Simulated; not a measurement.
# TiAsSe3: what a guessed cell relaxes into

Aim: relax a trial structure of TiAsSe3 and see where it ends.

Method: DFT PBE, scalar-relativistic, plane waves, PAW.

**1. The starting structure**

The structure is cubic, space group Pm-3m (No. 221). The conventional cell has a = 5.114 Å, b = 5.114 Å, c = 5.114 Å, α = 90.00°, β = 90.00°, γ = 90.00°. Ti (site symmetry m-3m) is surrounded by 12 Se at 3.62 Å. As (site symmetry m-3m) has 6 Se at 2.56 Å in its first shell of neighbours. Se (site symmetry 4/mmm) has 2 As at 2.56 Å and 4 Ti at 3.62 Å and 8 Se at 3.62 Å in its first shell of neighbours.

Coordinates:

```cif
data_structure
_symmetry_space_group_name_H-M 'Pm-3m'
_symmetry_Int_Tables_number 221
_cell_length_a 5.1144
_cell_length_b 5.1144
_cell_length_c 5.1144
_cell_angle_alpha 90.000
_cell_angle_beta 90.000
_cell_angle_gamma 90.000
_cell_volume 133.78
loop_
_atom_site_label
_atom_site_type_symbol
_atom_site_symmetry_multiplicity
_atom_site_Wyckoff_symbol
_atom_site_fract_x
_atom_site_fract_y
_atom_site_fract_z
_atom_site_occupancy
Ti1 Ti 1 a 0.00000 0.00000 0.00000 1
As1 As 1 b 0.50000 0.50000 0.50000 1
Se1 Se 3 c 0.50000 0.50000 0.00000 1
```

A structure generator made this guess: species swapped into a database cell of Er3AlC (Pm-3m, No. 221), with Se on the Er sites, Ti on the Al sites and As on the C sites. Its size is a rough estimate.

**2. Probe: one point on a coarse mesh**

input.yaml

```yaml
crystal:
  lattice:
    - [5.11439053, 0.0, 0.0]
    - [0.0, 5.11439053, 0.0]
    - [0.0, 0.0, 5.11439053]
  atoms:
    - { symbol: Ti, position: [0.0, 0.0, 0.0], spin: 1.0 }
    - { symbol: As, position: [0.5, 0.5, 0.5] }
    - { symbol: Se, position: [0.5, 0.5, 0.0] }
    - { symbol: Se, position: [0.5, 0.0, 0.5] }
    - { symbol: Se, position: [0.0, 0.5, 0.5] }
basis:
  ecutwfc: 420
kpoints:
  mp_grid: { grid: [4, 4, 4] }
hamiltonian:
  xc: pbe
scf:
  occupations: { method: gaussian, width: 0.1 }
  lower_state_search: "off"
output:
  forces: true
  stress: true
  eigenvalues: true
  populations: true
magnetization:
  spin_polarized: true
```

Launch:

```bash
dft run input.yaml --threads 1 --pin off --max-ram 2560MiB --backend cpu --events-out ev --progress --plain --runs-dir out
```

What it wrote (excerpt; [...] marks lines left out):

```text
Warning: RAYON_NUM_THREADS=1 ignored (pool sized by the plan → 1); use --threads N
[...]
Pseudopotentials: kind: paw
Pseudopotential: Ti, paw, valence charge 12, recommended cutoff 420 eV (normal), Ti.paw
Pseudopotential: As, paw, valence charge 15, recommended cutoff 420 eV (normal), As.paw
Pseudopotential: Se, paw, valence charge 16, recommended cutoff 420 eV (normal), Se.paw
Functional definition: PBE
[...]
Crystal: 5 atoms, lattice volume = 133.777 Å³
Basis set: ecut = 420 eV, 2601 PW (Γ), exchange–correlation on 72×72×72 points (8 copies of the dense FFT grid, shifted against one another)
Bands: 46, of which v1, the nominal top of the filled ones, is band 38 counted from 1 (37 counted from 0)
[...]
  atom   1  Ti    -0.00000000    -0.00000000     0.00000000
  atom   2  As     0.00000000     0.00000000     0.00000000
  atom   3  Se    -0.00000000     0.00000000     0.00000000
  atom   4  Se    -0.00000000    -0.00000000     0.00000000
  atom   5  Se     0.00000000     0.00000000     0.00000000
[...]
--- Stress (GPa, compression-positive) ---
       -3.144256       0.000000      -0.000000
       -0.000000      -3.144256       0.000000
       -0.000000       0.000000      -3.144256
  P = ⅓ Tr σ = -3.1443 GPa (-31.443 kbar)
--- Band table (eV; the first three rows and the last of 20) ---
[...]
--- Löwdin populations: 5 sites ---
  site symbol       q [e]    m [muB]
     0     Ti     11.0028     2.0611
     1     As     14.5568     0.0032
     2     Se     16.3876    -0.1719
     3     Se     16.3876    -0.1719
     4     Se     16.3876    -0.1719
  spilling = 0.003702 (of n_electrons = 75.000000)
```

It took 21 s on 1 thread of Arm Neoverse V1, shared host; peak memory 0.46 GiB.

By site:

```
atom  moment in the atom's sphere (μB)  Löwdin electrons
 Ti1                              1.88             11.00
 As2                              0.00             14.56
 Se3                             -0.11             16.39
 Se4                             -0.11             16.39
 Se5                             -0.11             16.39
```

The Löwdin counts miss 0.28 of the 75 electrons, which the atomic orbitals do not span, so they are no charges.

Read-out: pressure -3.1 GPa, largest force 0.00 eV/Å, gap on this mesh none (metal). The relaxation goes to the converged mesh at once.

(Part 1 of 3 ends here.)
